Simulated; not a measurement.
# WH4 (triplet): PBE, r2SCAN, PBE0, B3LYP, wB97M-V over vertical spin and charge gaps, def2-TZVPP, part 2 of 3

Earlier steps stand in the parts before.

## (13) PBE0, charge 0, singlet

in.yaml

```yaml
crystal:
  periodic: [false, false, false]
  atoms:
    - {symbol: W, position_ang: [0.000000, 0.000000, 0.000000]}
    - {symbol: H, position_ang: [0.982703, 0.985302, 0.983701]}
    - {symbol: H, position_ang: [-0.986103, -0.981502, 0.984097]}
    - {symbol: H, position_ang: [-0.981699, 0.982499, -0.987499]}
    - {symbol: H, position_ang: [0.985099, -0.986299, -0.980299]}
basis:
  gaussian: {orbitals: def2-TZVPP}
magnetization: {spin_polarized: true, initial_magnetization: 0}
hamiltonian: {xc: {name: PBE0}}
output: {forces: true, orbitals: {seedname: orbitals}}
```

Command:

```bash
$ dft run in.yaml --threads 2 --pin off --events-out ev --progress --plain --max-ram 24576MiB --backend cuda --devices 0, --max-vram 18GiB
```

Output, shortened:

```text
Functional definition: PBE0
  name "PBE0"
  cite "Adamo & Barone, J. Chem. Phys. 110, 6158 (1999) doi:10.1063/1.478522"
  cite "Perdew, Burke & Ernzerhof, Phys. Rev. Lett. 77, 3865 (1996) doi:10.1103/PhysRevLett.77.3865"
  parent pbe
[...]
636 factors; their error is unknown
[...]
mean field -1886.91250339 eV, -69.3427555044 hartree, gradient 4.3e-9 eV, S^2 1.001447; 6 other end points of the search recorded, 0 dependent functions left out
[...]
Atom 1 at     0.982703     0.985302     0.983701 Å, force    -0.080032    -0.079639     0.085179 eV/Å
Atom 2 at    -0.986103    -0.981502     0.984097 Å, force     0.079738     0.079968     0.085146 eV/Å
Atom 3 at    -0.981699     0.982499    -0.987499 Å, force     0.079949    -0.080047    -0.084872 eV/Å
Atom 4 at     0.985099    -0.986299    -0.980299 Å, force    -0.079654     0.079718    -0.085457 eV/Å
Dipole moment:     0.000000    -0.000000    -0.000000 e Å
```

Run time: 29 s. Hardware: 1 × H100 (card shared with other runs) with 2 threads of AMD EPYC 7R13, shared host; peak host memory 0.81 GiB.

From the report: ⟨S²⟩ of the determinant 1.001 (pure singlet: 0.00). The determinant is far from a pure spin state, so its energy mixes those of several spin states (harmless only where they are near-degenerate, as at dissociation).

From charge 0, triplet: +45.5 kJ/mol.

## (14) PBE0, charge 0, quintet

Edit in.yaml of step 13 so:

```diff
@@ -10,3 +10,3 @@
   gaussian: {orbitals: def2-TZVPP}
-magnetization: {spin_polarized: true, initial_magnetization: 0}
+magnetization: {spin_polarized: true, initial_magnetization: 4}
 hamiltonian: {xc: {name: PBE0}}
```

The command is unchanged.

Output, shortened:

```text
Functional definition: PBE0
  name "PBE0"
  cite "Adamo & Barone, J. Chem. Phys. 110, 6158 (1999) doi:10.1063/1.478522"
  cite "Perdew, Burke & Ernzerhof, Phys. Rev. Lett. 77, 3865 (1996) doi:10.1103/PhysRevLett.77.3865"
  parent pbe
[...]
636 factors; their error is unknown
[...]
mean field -1882.67469004 eV, -69.1870187362 hartree, gradient 3.3e-6 eV, S^2 6.021144; 23 other end points of the search recorded, 0 dependent functions left out
[...]
WARN: the results are in doubt because the forces break the atoms' symmetry
[...]
Atom 1 at     0.982703     0.985302     0.983701 Å, force     0.255391     0.254403    -0.199234 eV/Å
Atom 2 at    -0.986103    -0.981502     0.984097 Å, force    -2.380951    -2.369842     2.376095 eV/Å
Atom 3 at    -0.981699     0.982499    -0.987499 Å, force     0.199749     0.254316    -0.255053 eV/Å
Atom 4 at     0.985099    -0.986299    -0.980299 Å, force     0.255451     0.198557    -0.254849 eV/Å
Dipole moment:    -0.343725    -0.342121     0.343027 e Å
In doubt: the forces break the atoms' symmetry
```

Run time: 63 s. Hardware: 1 × H100 (card shared with other runs) with 2 threads of AMD EPYC 7R13, shared host; peak host memory 0.81 GiB.

From the report: ⟨S²⟩ of the determinant 6.021 (pure quintet: 6.00). Mind the lines of doubt at the end of the log.

From charge 0, triplet: +454.4 kJ/mol.

## (15) PBE0, charge 1, doublet

Edit in.yaml of step 14 so:

```diff
@@ -10,3 +10,4 @@
   gaussian: {orbitals: def2-TZVPP}
-magnetization: {spin_polarized: true, initial_magnetization: 4}
+total_charge: 1
+magnetization: {spin_polarized: true, initial_magnetization: 1}
 hamiltonian: {xc: {name: PBE0}}
```

Same command.

Output, shortened:

```text
Functional definition: PBE0
  name "PBE0"
  cite "Adamo & Barone, J. Chem. Phys. 110, 6158 (1999) doi:10.1063/1.478522"
  cite "Perdew, Burke & Ernzerhof, Phys. Rev. Lett. 77, 3865 (1996) doi:10.1103/PhysRevLett.77.3865"
  parent pbe
[...]
636 factors; their error is unknown
[...]
mean field -1878.43658281 eV, -69.0312711682 hartree, gradient 8.7e-6 eV, S^2 0.762371; 4 other end points of the search recorded, 0 dependent functions left out
[...]
WARN: the results are in doubt because the forces break the atoms' symmetry
[...]
Atom 1 at     0.982703     0.985302     0.983701 Å, force    -0.198617    -0.275106    -0.274488 eV/Å
Atom 2 at    -0.986103    -0.981502     0.984097 Å, force     0.199566     0.274045    -0.274861 eV/Å
Atom 3 at    -0.981699     0.982499    -0.987499 Å, force     0.198334    -0.274245     0.275547 eV/Å
Atom 4 at     0.985099    -0.986299    -0.980299 Å, force    -0.199283     0.275306     0.273798 eV/Å
Dipole moment:     0.000000    -0.000000    -0.000000 e Å
In doubt: the forces break the atoms' symmetry
```

Run time: 12 s. Hardware: 1 × H100 (card shared with other runs) with 2 threads of AMD EPYC 7R13, shared host; peak host memory 0.8 GiB.

From the report: ⟨S²⟩ of the determinant 0.762 (pure doublet: 0.75). The program marks this result as in doubt; its last lines say why.

From charge 0, triplet: +863.3 kJ/mol.

## (16) PBE0, charge 1, quartet

Edit in.yaml of step 15 so:

```diff
@@ -11,3 +11,3 @@
 total_charge: 1
-magnetization: {spin_polarized: true, initial_magnetization: 1}
+magnetization: {spin_polarized: true, initial_magnetization: 3}
 hamiltonian: {xc: {name: PBE0}}
```

Same command.

Output, shortened:

```text
Functional definition: PBE0
  name "PBE0"
  cite "Adamo & Barone, J. Chem. Phys. 110, 6158 (1999) doi:10.1063/1.478522"
  cite "Perdew, Burke & Ernzerhof, Phys. Rev. Lett. 77, 3865 (1996) doi:10.1103/PhysRevLett.77.3865"
  parent pbe
[...]
636 factors; their error is unknown
[...]
mean field -1875.96269491 eV, -68.9403574649 hartree, gradient 1.2e-7 eV, S^2 3.753252; 11 other end points of the search recorded, 0 dependent functions left out
[...]
WARN: the results are in doubt because the forces break the atoms' symmetry
[...]
Atom 1 at     0.982703     0.985302     0.983701 Å, force     0.078989     0.681030     0.077598 eV/Å
Atom 2 at    -0.986103    -0.981502     0.984097 Å, force    -0.079261    -0.680726     0.079955 eV/Å
Atom 3 at    -0.981699     0.982499    -0.987499 Å, force    -0.078288     0.680799    -0.080223 eV/Å
Atom 4 at     0.985099    -0.986299    -0.980299 Å, force     0.078560    -0.681104    -0.077322 eV/Å
Dipole moment:    -0.000000     0.000000     0.000002 e Å
In doubt: the forces break the atoms' symmetry
```

Wall time 18 s (1 × H100 (card shared with other runs) with 2 threads of AMD EPYC 7R13, shared host); peak host memory 0.8 GiB.

From the report: ⟨S²⟩ of the determinant 3.753 (pure quartet: 3.75). Mind the lines of doubt at the end of the log.

From charge 0, triplet: +1102.0 kJ/mol.

## (17) B3LYP, charge 0, triplet

Edit in.yaml of step 16 so:

```diff
@@ -10,5 +10,3 @@
   gaussian: {orbitals: def2-TZVPP}
-total_charge: 1
-magnetization: {spin_polarized: true, initial_magnetization: 3}
-hamiltonian: {xc: {name: PBE0}}
-output: {forces: true, orbitals: {seedname: orbitals}}
+magnetization: {spin_polarized: true, initial_magnetization: 2}
+hamiltonian: {xc: {name: B3LYP}}
```

Same command.

Output, shortened:

```text
Functional definition: B3LYP
  name "B3LYP"
  cite "Stephens, Devlin, Chabalowski & Frisch, J. Phys. Chem. 98, 11623 (1994) doi:10.1021/j100096a001"
  cite "Becke, Phys. Rev. A 38, 3098 (1988) doi:10.1103/PhysRevA.38.3098"
  cite "Lee, Yang & Parr, Phys. Rev. B 37, 785 (1988) doi:10.1103/PhysRevB.37.785"
  cite "Vosko, Wilk & Nusair, Can. J. Phys. 58, 1200 (1980) doi:10.1139/p80-159"
[...]
616 factors; their error is unknown
[...]
mean field -1888.83158289 eV, -69.4132803752 hartree, gradient 9.9e-6 eV, S^2 2.013779; 0 other end points of the search recorded, 0 dependent functions left out
reference -1888.83180990 eV, -69.4132887175 hartree; 10, 8 occupied and 102, 104 virtual orbitals, 616 factors
Total energy: -1888.83180990 eV, -69.4132887175 hartree
```

Run time: 5 s. Hardware: 1 × H100 (card shared with other runs) with 2 threads of AMD EPYC 7R13, shared host; peak host memory 0.78 GiB.

From the report: ⟨S²⟩ of the determinant 2.014 (pure triplet: 2.00).

## (18) B3LYP, charge 0, singlet

Edit in.yaml of step 17 so:

```diff
@@ -10,3 +10,3 @@
   gaussian: {orbitals: def2-TZVPP}
-magnetization: {spin_polarized: true, initial_magnetization: 2}
+magnetization: {spin_polarized: true, initial_magnetization: 0}
 hamiltonian: {xc: {name: B3LYP}}
```

Same command.

Output, shortened:

```text
Functional definition: B3LYP
  name "B3LYP"
  cite "Stephens, Devlin, Chabalowski & Frisch, J. Phys. Chem. 98, 11623 (1994) doi:10.1021/j100096a001"
  cite "Becke, Phys. Rev. A 38, 3098 (1988) doi:10.1103/PhysRevA.38.3098"
  cite "Lee, Yang & Parr, Phys. Rev. B 37, 785 (1988) doi:10.1103/PhysRevB.37.785"
  cite "Vosko, Wilk & Nusair, Can. J. Phys. 58, 1200 (1980) doi:10.1139/p80-159"
[...]
616 factors; their error is unknown
[...]
mean field -1888.42509454 eV, -69.3983422038 hartree, gradient 2.7e-6 eV, S^2 1.001149; 9 other end points of the search recorded, 0 dependent functions left out
reference -1888.42532132 eV, -69.3983505378 hartree; 9, 9 occupied and 103, 103 virtual orbitals, 616 factors
Total energy: -1888.42532132 eV, -69.3983505378 hartree
```

It took 31 s on 1 × H100 (card shared with other runs) with 2 threads of AMD EPYC 7R13, shared host; peak host memory 0.81 GiB.

From the report: ⟨S²⟩ of the determinant 1.001 (pure singlet: 0.00). The determinant is far from a pure spin state, so its energy mixes those of several spin states (harmless only where they are near-degenerate, as at dissociation).

From charge 0, triplet: +39.2 kJ/mol.

## (19) B3LYP, charge 0, quintet

Edit in.yaml of step 18 so:

```diff
@@ -10,3 +10,3 @@
   gaussian: {orbitals: def2-TZVPP}
-magnetization: {spin_polarized: true, initial_magnetization: 0}
+magnetization: {spin_polarized: true, initial_magnetization: 4}
 hamiltonian: {xc: {name: B3LYP}}
```

The command is unchanged.

Output, shortened:

```text
Functional definition: B3LYP
  name "B3LYP"
  cite "Stephens, Devlin, Chabalowski & Frisch, J. Phys. Chem. 98, 11623 (1994) doi:10.1021/j100096a001"
  cite "Becke, Phys. Rev. A 38, 3098 (1988) doi:10.1103/PhysRevA.38.3098"
  cite "Lee, Yang & Parr, Phys. Rev. B 37, 785 (1988) doi:10.1103/PhysRevB.37.785"
  cite "Vosko, Wilk & Nusair, Can. J. Phys. 58, 1200 (1980) doi:10.1139/p80-159"
[...]
616 factors; their error is unknown
[...]
mean field -1884.01021322 eV, -69.2360983077 hartree, gradient 3.6e-6 eV, S^2 6.002947; 15 other end points of the search recorded, 0 dependent functions left out
reference -1884.01044372 eV, -69.2361067784 hartree; 11, 7 occupied and 101, 105 virtual orbitals, 616 factors
Total energy: -1884.01044372 eV, -69.2361067784 hartree
```

It took 60 s on 1 × H100 (card shared with other runs) with 2 threads of AMD EPYC 7R13, shared host; peak host memory 0.8 GiB.

From the report: ⟨S²⟩ of the determinant 6.003 (pure quintet: 6.00).

From charge 0, triplet: +465.2 kJ/mol.

## (20) B3LYP, charge 1, doublet

Edit in.yaml of step 19 so:

```diff
@@ -10,3 +10,4 @@
   gaussian: {orbitals: def2-TZVPP}
-magnetization: {spin_polarized: true, initial_magnetization: 4}
+total_charge: 1
+magnetization: {spin_polarized: true, initial_magnetization: 1}
 hamiltonian: {xc: {name: B3LYP}}
```

Same command.

Output, shortened:

```text
Functional definition: B3LYP
  name "B3LYP"
  cite "Stephens, Devlin, Chabalowski & Frisch, J. Phys. Chem. 98, 11623 (1994) doi:10.1021/j100096a001"
  cite "Becke, Phys. Rev. A 38, 3098 (1988) doi:10.1103/PhysRevA.38.3098"
  cite "Lee, Yang & Parr, Phys. Rev. B 37, 785 (1988) doi:10.1103/PhysRevB.37.785"
  cite "Vosko, Wilk & Nusair, Can. J. Phys. 58, 1200 (1980) doi:10.1139/p80-159"
[...]
616 factors; their error is unknown
[...]
mean field -1879.93315603 eV, -69.0862692197 hartree, gradient 9.5e-6 eV, S^2 0.757963; 4 other end points of the search recorded, 0 dependent functions left out
reference -1879.93338414 eV, -69.0862776025 hartree; 9, 8 occupied and 103, 104 virtual orbitals, 616 factors
Total energy: -1879.93338414 eV, -69.0862776025 hartree
```

Run time: 9 s. Hardware: 1 × H100 (card shared with other runs) with 2 threads of AMD EPYC 7R13, shared host; peak host memory 0.8 GiB.

From the report: ⟨S²⟩ of the determinant 0.758 (pure doublet: 0.75).

From charge 0, triplet: +858.6 kJ/mol.

## (21) B3LYP, charge 1, quartet

Edit in.yaml of step 20 so:

```diff
@@ -11,3 +11,3 @@
 total_charge: 1
-magnetization: {spin_polarized: true, initial_magnetization: 1}
+magnetization: {spin_polarized: true, initial_magnetization: 3}
 hamiltonian: {xc: {name: B3LYP}}
```

The command is unchanged.

Output, shortened:

```text
Functional definition: B3LYP
  name "B3LYP"
  cite "Stephens, Devlin, Chabalowski & Frisch, J. Phys. Chem. 98, 11623 (1994) doi:10.1021/j100096a001"
  cite "Becke, Phys. Rev. A 38, 3098 (1988) doi:10.1103/PhysRevA.38.3098"
  cite "Lee, Yang & Parr, Phys. Rev. B 37, 785 (1988) doi:10.1103/PhysRevB.37.785"
  cite "Vosko, Wilk & Nusair, Can. J. Phys. 58, 1200 (1980) doi:10.1139/p80-159"
[...]
616 factors; their error is unknown
[...]
mean field -1877.36449217 eV, -68.9918725640 hartree, gradient 3.1e-6 eV, S^2 3.753055; 10 other end points of the search recorded, 0 dependent functions left out
reference -1877.36472044 eV, -68.9918809527 hartree; 10, 7 occupied and 102, 105 virtual orbitals, 616 factors
Total energy: -1877.36472044 eV, -68.9918809527 hartree
```

It took 7.5 s on 1 × H100 (card shared with other runs) with 2 threads of AMD EPYC 7R13, shared host; peak host memory 0.81 GiB.

From the report: ⟨S²⟩ of the determinant 3.753 (pure quartet: 3.75).

From charge 0, triplet: +1106.4 kJ/mol.

## (22) wB97M-V, charge 0, triplet

Edit in.yaml of step 21 so:

```diff
@@ -10,4 +10,4 @@
   gaussian: {orbitals: def2-TZVPP}
-total_charge: 1
-magnetization: {spin_polarized: true, initial_magnetization: 3}
-hamiltonian: {xc: {name: B3LYP}}
+magnetization: {spin_polarized: true, initial_magnetization: 2}
+hamiltonian: {xc: {name: wB97M-V}}
+output: {orbitals: {seedname: orbitals}}
```

Launched as before.

Output, shortened:

```text
Functional definition: wB97M-V
  name "wB97M-V"
  cite "Mardirossian & Head-Gordon, J. Chem. Phys. 144, 214110 (2016) doi:10.1063/1.4952647"
  cite "Becke, J. Chem. Phys. 107, 8554 (1997) doi:10.1063/1.475007"
  cite "Vydrov & Van Voorhis, J. Chem. Phys. 133, 244103 (2010) doi:10.1063/1.3521275"
  # Of w^i u^j: cxij and so on, Table III.
[...]
  gx(w, u) = 1 - cx + cx01*u + cx10*w
[...]
      + integral(e_c_pw_mod_opposite_spin*gos(b97_w_opposite, b97_u_opposite)) + vv10(b, c)
576 factors; their error is unknown
159 factors; integrals over basis functions are off by at most 1.5e-5 eV
[...]
mean field -1884.61648257 eV, -69.2583782954 hartree, gradient 5.5e-5 eV, S^2 2.017160; 0 other end points of the search recorded, 0 dependent functions left out
reference -1884.61652922 eV, -69.2583800100 hartree; 10, 8 occupied and 102, 104 virtual orbitals, 576 factors
Total energy: -1884.61652922 eV, -69.2583800100 hartree
```

It took 6 s on 1 × H100 (card shared with other runs) with 2 threads of AMD EPYC 7R13, shared host; peak host memory 0.9 GiB.

From the report: ⟨S²⟩ of the determinant 2.017 (pure triplet: 2.00).

## (23) wB97M-V, charge 0, singlet

Edit in.yaml of step 22 so:

```diff
@@ -10,4 +10,4 @@
   gaussian: {orbitals: def2-TZVPP}
-magnetization: {spin_polarized: true, initial_magnetization: 2}
+magnetization: {spin_polarized: true, initial_magnetization: 0}
 hamiltonian: {xc: {name: wB97M-V}}
-output: {orbitals: {seedname: orbitals}}
+output: {forces: true, orbitals: {seedname: orbitals}}
```

The command is unchanged.

Output:

```text
Functional definition: wB97M-V
  name "wB97M-V"
  cite "Mardirossian & Head-Gordon, J. Chem. Phys. 144, 214110 (2016) doi:10.1063/1.4952647"
  cite "Becke, J. Chem. Phys. 107, 8554 (1997) doi:10.1063/1.475007"
  cite "Vydrov & Van Voorhis, J. Chem. Phys. 133, 244103 (2010) doi:10.1063/1.3521275"
  # Of w^i u^j: cxij and so on, Table III.
  parameter omega = 0.3/bohr
  parameter cx = 0.15
  parameter cx01 = 1.007
  parameter cx10 = 0.259
  parameter css00 = 0.443
  parameter css04 = -1.437
  parameter css10 = -4.535
  parameter css20 = -3.390
  parameter css43 = 4.278
  parameter cos00 = 1.000
  parameter cos10 = 1.358
  parameter cos20 = 2.924
  parameter cos21 = -8.812
  parameter cos60 = -1.390
  parameter cos61 = 9.142
  parameter b = 6.0
  parameter c = 0.01
  gx(w, u) = 1 - cx + cx01*u + cx10*w
  gss(w, u) = css00 + css04*u^4 + css10*w + css20*w^2 + css43*w^4*u^3
  gos(w, u) = cos00 + cos10*w + (cos20 + cos21*u)*w^2 + (cos60 + cos61*u)*w^6
  exchange = spin_sum(e_x_unif_sr(omega)*gx(b97_w, b97_u_x)) + cx*exact_x_sr(omega) + exact_x_lr(omega)
  correlation = spin_sum(e_c_pw_mod_same_spin*gss(b97_w, b97_u_same))
      + integral(e_c_pw_mod_opposite_spin*gos(b97_w_opposite, b97_u_opposite)) + vv10(b, c)
576 factors; their error is unknown
159 factors; integrals over basis functions are off by at most 1.5e-5 eV
mean field evaluation 1: about -1882.8712 eV, gradient 8.5e0 eV
mean field evaluation 2: about -1883.2640 eV, gradient 1.7e0 eV
mean field evaluation 4: about -1883.2891 eV, gradient 4.7e-1 eV
mean field evaluation 8: about -1883.2926 eV, gradient 3.6e-3 eV
mean field evaluation 16: about -1883.2926 eV, gradient 4.5e-5 eV
mean field evaluation 32: about -1884.1869 eV, gradient 2.3e-5 eV
mean field -1884.18694375 eV, -69.2425930351 hartree, gradient 1.1e-8 eV, S^2 1.000966; 4 other end points of the search recorded, 0 dependent functions left out
the calculation of the forces begins
reference -1884.18699038 eV, -69.2425947488 hartree; 9, 9 occupied and 103, 103 virtual orbitals, 576 factors
Total energy: -1884.18699038 eV, -69.2425947488 hartree
Atom 0 at     0.000000     0.000000     0.000000 Å, force    -0.000000     0.000000     0.000004 eV/Å
Atom 1 at     0.982703     0.985302     0.983701 Å, force    -0.063042    -0.062831     0.040204 eV/Å
Atom 2 at    -0.986103    -0.981502     0.984097 Å, force     0.062904     0.062987     0.040179 eV/Å
Atom 3 at    -0.981699     0.982499    -0.987499 Å, force     0.062976    -0.063048    -0.039963 eV/Å
Atom 4 at     0.985099    -0.986299    -0.980299 Å, force    -0.062837     0.062893    -0.040424 eV/Å
Dipole moment:     0.000000    -0.000000    -0.000000 e Å
```

It took 45 s on 1 × H100 (card shared with other runs) with 2 threads of AMD EPYC 7R13, shared host; peak host memory 0.92 GiB.

From the report: ⟨S²⟩ of the determinant 1.001 (pure singlet: 0.00). The determinant is far from a pure spin state, so its energy mixes those of several spin states (harmless only where they are near-degenerate, as at dissociation).

From charge 0, triplet: +41.4 kJ/mol.

## (24) wB97M-V, charge 0, quintet

Edit in.yaml of step 23 so:

```diff
@@ -10,3 +10,3 @@
   gaussian: {orbitals: def2-TZVPP}
-magnetization: {spin_polarized: true, initial_magnetization: 0}
+magnetization: {spin_polarized: true, initial_magnetization: 4}
 hamiltonian: {xc: {name: wB97M-V}}
```

Same command.

Output:

```text
Functional definition: wB97M-V
  name "wB97M-V"
  cite "Mardirossian & Head-Gordon, J. Chem. Phys. 144, 214110 (2016) doi:10.1063/1.4952647"
  cite "Becke, J. Chem. Phys. 107, 8554 (1997) doi:10.1063/1.475007"
  cite "Vydrov & Van Voorhis, J. Chem. Phys. 133, 244103 (2010) doi:10.1063/1.3521275"
  # Of w^i u^j: cxij and so on, Table III.
  parameter omega = 0.3/bohr
  parameter cx = 0.15
  parameter cx01 = 1.007
  parameter cx10 = 0.259
  parameter css00 = 0.443
  parameter css04 = -1.437
  parameter css10 = -4.535
  parameter css20 = -3.390
  parameter css43 = 4.278
  parameter cos00 = 1.000
  parameter cos10 = 1.358
  parameter cos20 = 2.924
  parameter cos21 = -8.812
  parameter cos60 = -1.390
  parameter cos61 = 9.142
  parameter b = 6.0
  parameter c = 0.01
  gx(w, u) = 1 - cx + cx01*u + cx10*w
  gss(w, u) = css00 + css04*u^4 + css10*w + css20*w^2 + css43*w^4*u^3
  gos(w, u) = cos00 + cos10*w + (cos20 + cos21*u)*w^2 + (cos60 + cos61*u)*w^6
  exchange = spin_sum(e_x_unif_sr(omega)*gx(b97_w, b97_u_x)) + cx*exact_x_sr(omega) + exact_x_lr(omega)
  correlation = spin_sum(e_c_pw_mod_same_spin*gss(b97_w, b97_u_same))
      + integral(e_c_pw_mod_opposite_spin*gos(b97_w_opposite, b97_u_opposite)) + vv10(b, c)
576 factors; their error is unknown
159 factors; integrals over basis functions are off by at most 1.5e-5 eV
mean field evaluation 1: about -1878.8698 eV, gradient 9.4e0 eV
mean field evaluation 2: about -1879.4179 eV, gradient 5.0e0 eV
mean field evaluation 4: about -1879.5446 eV, gradient 4.4e-1 eV
mean field evaluation 8: about -1879.5528 eV, gradient 3.9e-2 eV
mean field evaluation 16: about -1879.5561 eV, gradient 4.4e-4 eV
mean field evaluation 32: about -1879.7855 eV, gradient 1.8e-5 eV
mean field evaluation 64: about -1879.6269 eV, gradient 2.8e-4 eV
mean field evaluation 96: about -1879.3505 eV, gradient 5.8e0 eV
mean field -1879.78550063 eV, -69.0808429836 hartree, gradient 4.4e-6 eV, S^2 6.017948; 9 other end points of the search recorded, 0 dependent functions left out
the calculation of the forces begins
reference -1879.78554701 eV, -69.0808446883 hartree; 11, 7 occupied and 101, 105 virtual orbitals, 576 factors
WARN: the results are in doubt because the forces break the atoms' symmetry
Total energy: -1879.78554701 eV, -69.0808446883 hartree
Atom 0 at     0.000000     0.000000     0.000000 Å, force     1.728163    -1.729571     1.738377 eV/Å
Atom 1 at     0.982703     0.985302     0.983701 Å, force     0.254560    -0.138163     0.255779 eV/Å
Atom 2 at    -0.986103    -0.981502     0.984097 Å, force     0.137956    -0.254649     0.255803 eV/Å
Atom 3 at    -0.981699     0.982499    -0.987499 Å, force    -2.375383     2.377319    -2.389416 eV/Å
Atom 4 at     0.985099    -0.986299    -0.980299 Å, force     0.254705    -0.254936     0.139457 eV/Å
Dipole moment:    -0.341919     0.342198    -0.343939 e Å
In doubt: the forces break the atoms' symmetry
```

Run time: 53 s. Hardware: 1 × H100 (card shared with other runs) with 2 threads of AMD EPYC 7R13, shared host; peak host memory 0.92 GiB.

From the report: ⟨S²⟩ of the determinant 6.018 (pure quintet: 6.00). Mind the lines of doubt at the end of the log.

From charge 0, triplet: +466.1 kJ/mol.

(Part 2 of 3 ends here.)
